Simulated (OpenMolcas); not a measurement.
# Lu²⁺ among point charges: CASSCF levels and susceptibility

How does a field of 6 point charges split the states of Lu²⁺, and what χT follows?

The numbers are computed with OpenMolcas 26.06 (state-averaged CASSCF, spin-orbit coupling by RASSI with atomic mean-field integrals), except any that are marked as measured or tabulated.

1 further run of the same task is left out (it didn't finish).

## (1) The system

```
Species                           : Lu²⁺ (lutetium, Z = 71, 69 electrons)
Basis                             : ANO-RCC-VDZP [7s6p4d2f1g], 68 functions
Scalar Hamiltonian                : DKH2, point nucleus
Inactive shells                   : 1s 2s 2p 3s 3p 3d 4s 4p 4d 4f 5s 5p
Active space                      : 1 electron in 5 orbitals (5d)
Some configurations of this space : 5d
Orbitals                          : optimised for each spin and parity, averaged over all roots
```

Outer shells as boxes (Hund's rule):

5d
```
5d [↑ ][  ][  ][  ][  ]
```

The ion sits among 6 point charges of -1.36 e arranged as a tetragonal octahedron (D4h), 1.92 Å from the ion, with the axial distance 1.747 Å. The active orbitals were held to one l.

The work runs as a chain of OpenMolcas steps in one folder; each step below is one input file. Labels, J, g values, rates, χT and fits are worked out afterwards by a script from the matrices that RASSI stores. The input lists half of the charges; inversion (Group=XYZ) makes the rest.

## (2) Basis and integrals

File a.inp:

```
&GATEWAY
Coord
1

Lu 0.0 0.0 0.0
Basis=ANO-RCC-VDZP
Group=XYZ
NoMove
AngMom=0.0 0.0 0.0
AMFI
XField
3 Angstrom 0
1.920000 0.000000 0.000000 -1.360000
0.000000 1.920000 0.000000 -1.360000
0.000000 0.000000 1.747200 -1.360000
&SEWARD
```

Command:

```sh
> OMP_NUM_THREADS=1 MOLCAS_MEM=1689 MOLCAS_PROJECT=a pymolcas a.inp > a.log
```

Log:

```text
Basis set label: LU.ANO-RCC...7S6P4D2F1G.

      Electronic valence basis set:
      ------------------
      Associated Effective Charge  71.000000 au
      Associated Actual Charge     71.000000 au
      Nuclear Model: Point charge

      Shell  nPrim  nBasis  Cartesian Spherical Contaminant
         s      25       7        X
         p      22       6        X
         d      15       4                 X
         f      11       2                 X
         g       4       1                 X
                  Relativistic Douglas-Kroll-Hess integrals:
                    - DKH order of Hamiltonian: 2
                    - DKH order of Properties : 0
                  Atomic mean-field integrals
```

## (3) Reference wave functions, doublets of even parity, 5 roots

File a.inp:

```
&RASSCF
FileOrb=start.orb
Symmetry=1
Spin=2
nActEl=1 0 0
Inactive=15 19
Ras2=5 0
CIRoot=5 5 1
SDav=5
CIMx=300
Iter=120 100
PrWF=0.3
OrbListing=Nothing
MaxOrb=0
SupSym
1
20 4 5 6 7 8 10 11 12 13 14 16 17 18 19 20 23 24 25 26 27
0
>>> COPY $Project.JobIph JOB001
```

start.orb holds the contracted functions of the basis, ordered by shell, or the orbitals of the step before.

Log:

```text
Wave function specifications:
      -----------------------------

      Number of closed shell electrons          68
      Number of electrons in active shells       1
      Max number of holes in RAS1 space          0
      Max nr of electrons in RAS3 space          0
      Number of inactive orbitals               34
      Number of active orbitals                  5
      Number of secondary orbitals              29
      Spin quantum number                      0.5
      State symmetry                             1
Orbital specifications:
      -----------------------

      Symmetry species                           1   2
                                                ag  au
      Frozen orbitals                            0   0
      Inactive orbitals                         15  19
      Active orbitals                            5   0
      RAS1 orbitals                              0   0
      RAS2 orbitals                              5   0
      RAS3 orbitals                              0   0
      Secondary orbitals                        16  13
      Deleted orbitals                           0   0
      Number of basis functions                 36  32
      Number of CSFs                             5
      Number of root(s) required                 5
      Iter CI   SX   CI       RASSCF       Energy    max ROT     max BLB   max BLB  Level Ln srch  Step   QN
          iter iter root      energy       change     param      element    value   shift minimum  type update
 Nr of preliminary CI iterations:   1
      Total energies have been shifted. Add               -14000.00 au
        1   1   11    0  -553.68447520    0.00E+00   1.41E-01*  19  29 2  7.14E-02*  0.00   0.00    SX    NO
        2   1   11    0  -553.69911519   -1.46E-02* -1.01E-02   19  25 2 -1.26E-02*  0.00   0.00    SX    NO
        3   1    9    0  -553.69938950   -2.74E-04*  2.97E-03   13  25 2 -2.53E-03*  0.00   0.00    SX    NO
        4   1    9    0  -553.69941007   -2.06E-05*  4.78E-04   13  29 2  2.01E-03*  0.00   0.00    SX    NO
        5   1    9    0  -553.69941216   -2.09E-06*  3.30E-04   16  32 2 -2.22E-03*  0.00   0.62    QN   YES
        6   1    8    0  -553.69941477   -2.61E-06* -1.90E-04   13  29 2 -1.45E-04*  0.00   1.12    QN   YES
        7   1    7    0  -553.69941489   -1.25E-07*  1.11E-04   11  27 2  4.51E-05   0.00   1.39    QN   YES
        8   1    6    0  -553.69941492   -2.63E-08* -2.53E-05   13  25 2  3.10E-05   0.00   1.23    QN   YES
        9   1    5    0  -553.69941492   -2.68E-09   7.78E-06   13  25 2  9.16E-06   0.00   1.20    QN   YES
      Convergence after  9 iterations
       10   1    5    0  -553.69941492   -1.73E-10   7.78E-06   13  25 2  1.16E-06   0.00   1.20    QN   YES
      Natural orbitals and occupation numbers for root  1
      sym 1:   1.000000   0.000000   0.000000  -0.000000  -0.000000
      Natural orbitals and occupation numbers for root  2
      sym 1:   0.000000   0.000000   0.000000   1.000000  -0.000000
      Natural orbitals and occupation numbers for root  3
      sym 1:   0.000000   1.000000   0.000000   0.000000   0.000000
::    RASSCF root number  1 Total energy: -14553.78363734
::    RASSCF root number  2 Total energy: -14553.77330397
::    RASSCF root number  3 Total energy: -14553.77330397
::    RASSCF root number  4 Total energy: -14553.60059872
::    RASSCF root number  5 Total energy: -14553.56623062
```

## (4) RASSI: spin-orbit coupling between the states

File a.inp:

```
&RASSI
NrOfJobIphs=1 5
1 2 3 4 5
IphNames
JOB001
EJob
SpinOrbit
DIPRint=1.0
SOCoupling=1000.0
Subsets=2
Property=9
'ANGMOM' 1 'ANGMOM' 2 'ANGMOM' 3 'MLTPL  1' 1 'MLTPL  1' 2 'MLTPL  1' 3
'AMFI' 1 'AMFI' 2 'AMFI' 3
SOProperty=3
'ANGMOM' 1 'ANGMOM' 2 'ANGMOM' 3
```

Command:

```sh
> OMP_NUM_THREADS=1 MOLCAS_MEM=1689 MOLCAS_PROJECT=a pymolcas a.inp > a.log
```

Log:

```text
SPIN-FREE ENERGIES:
  (Shifted by EMIN (a.u.) =     -14553.7836373388)

 SF State       Relative EMIN(au)   Rel lowest level(eV)    D:o, cm**(-1)      L_eff

     1             0.0000000000        0.0000000000              0.0000         2.0
     2             0.0103333724        0.2811853868           2267.9131         2.0
     3             0.0103333724        0.2811853868           2267.9131         2.0
     4             0.1830386224        4.9807346518          40172.3342         2.0
     5             0.2174067159        5.9159381201          47715.2588         2.0
     Dipole printing threshold changed to   1.00000000E+00
Eigenvalues of complex Hamiltonian:
   -----------------------------------
  (Shifted by EMIN (a.u.) =     -14553.7836373388)

 SO State       Relative EMIN(au)   Rel lowest level(eV)    D:o, cm**(-1)     J-value

     1            -0.0001714018        0.0000000000              0.0000         1.1
     2            -0.0001714018        0.0000000000              0.0000         1.1
     3             0.0094421637        0.2615984434           2109.9337         1.9
     4             0.0094421637        0.2615984434           2109.9337         1.9
     5             0.0113070658        0.3123450164           2519.2325         1.9
     6             0.0113070658        0.3123450164           2519.2325         1.9
     7             0.1830881827        4.9867473371          40220.8298         1.2
     8             0.1830881827        4.9867473371          40220.8298         1.2
     9             0.2174460726        5.9216731508          47761.5150         2.1
    10             0.2174460726        5.9216731508          47761.5150         2.1
Weights of the five most important spin-orbit-free states for each spin-orbit state.

 SO State  Total energy (au)           Spin-free states, spin, and weights
 -------------------------------------------------------------------------------------------------------
    1        -0.000171       1 0.5  0.9877    3 0.5  0.0060    2 0.5  0.0060    4 0.5  0.0002    5 0.5  0.0000
    2        -0.000171       1 0.5  0.9877    3 0.5  0.0060    2 0.5  0.0060    4 0.5  0.0002    5 0.5  0.0000
    3         0.009442       2 0.5  0.4999    3 0.5  0.4999    5 0.5  0.0002    1 0.5  0.0000    4 0.5  0.0000
    4         0.009442       2 0.5  0.4999    3 0.5  0.4999    5 0.5  0.0002    1 0.5  0.0000    4 0.5  0.0000
    5         0.011307       3 0.5  0.4939    2 0.5  0.4939    1 0.5  0.0121    4 0.5  0.0001    5 0.5  0.0000
    6         0.011307       3 0.5  0.4939    2 0.5  0.4939    1 0.5  0.0121    4 0.5  0.0001    5 0.5  0.0000
    7         0.183088       4 0.5  0.9997    1 0.5  0.0002    3 0.5  0.0000    2 0.5  0.0000    5 0.5  0.0000
    8         0.183088       4 0.5  0.9997    1 0.5  0.0002    3 0.5  0.0000    2 0.5  0.0000    5 0.5  0.0000
    9         0.217446       5 0.5  0.9998    3 0.5  0.0001    2 0.5  0.0001    1 0.5  0.0000    4 0.5  0.0000
   10         0.217446       5 0.5  0.9998    3 0.5  0.0001    2 0.5  0.0001    1 0.5  0.0000    4 0.5  0.0000
 -------------------------------------------------------------------------------------------------------
```

These steps took 1.5 s in all on 1 thread of Arm Neoverse V2, shared host.

Spin-free states, with their symmetry labels:

```
state  degeneracy  E (cm-1)  free-ion L (%)
  2B2           1         0         D (100)
   2E           2      2268         D (100)
  2B1           1     40172         D (100)
  2A1           1     47715         D (100)
```

With spin-orbit coupling:

| E (cm-1) | Degeneracy | Label | 2S+1 | g |
| --- | --- | --- | --- | --- |
| 0.0 | 2 | E3/2 | 2 | 1.67 1.67 1.82 |
| 2110 | 2 | E1/2 | 2 | 0.00 0.07 0.07 |
| 2519 | 2 | E3/2 | 2 | 0.36 0.36 3.92 |
| 40221 | 2 | E3/2 | 2 | 2.03 2.03 2.11 |
| 47762 | 2 | E1/2 | 2 | 2.00 2.07 2.07 |

Principal g values are given for doublets only; a zero marks a field direction without first-order Zeeman splitting.

Powder χT (cm³ K/mol): 0.28 at 2 K, 0.28 at 5 K, 0.28 at 10 K, 0.28 at 20 K, 0.29 at 50 K, 0.30 at 100 K, 0.30 at 150 K, 0.31 at 200 K, 0.32 at 250 K, 0.33 at 300 K.

Orbitals of the lowest block (energies include the constant potential of the surroundings):

```
shell     space  energy (hartree)  mean occupation  ⟨r²⟩ (bohr²)
   1s  inactive        -2333.1787            2.000      0.000479
   2s  inactive         -400.9175            2.000       0.00783
   2p  inactive         -353.6044            6.000       0.00642
   3s  inactive          -91.6735            2.000        0.0514
   3p  inactive          -77.1132            6.000        0.0518
   3d  inactive          -59.0240           10.000        0.0434
   4s  inactive          -17.9562            2.000         0.259
   4p  inactive          -13.0635            6.000         0.293
   4d  inactive           -6.4456           10.000         0.350
   4f  inactive            0.8846           14.000         0.634
   5s  inactive           -0.9786            2.000          1.60
   5p  inactive            0.2829            6.000          2.21
   5d      RAS2                              1.000          11.7
```

## (5) What came out

| quantity | value |
| --- | --- |
| method | CASSCF |
| spin-free ground state | 2B2, 1-fold in its orbital part |
| first state of the same spin within the active space | 2E at 2270 cm⁻¹ |
| lowest level | 2-fold E3/2, g = 1.67, 1.67, 1.82 |
| next level | 2109.9 cm⁻¹ |
| χT at 300 K | 0.33 cm³ K/mol |
| effective moment at 300 K | 1.62 μB |

What this shows: The spin-free ground state (2B2) comes to 100 % from free-ion D terms and keeps the highest spin of the shell. χT at 300 K is 0.33, against 0.38 cm³ K/mol for the spin alone, so orbital moment lowers it. The free ion's ground configuration, as NIST lists it, lies outside this active space, so the lowest level here need not be the ground level. The field of point charges can differ much from that of real complexes. Point charges carry no covalency, so the field is a model and not that of real ligands.
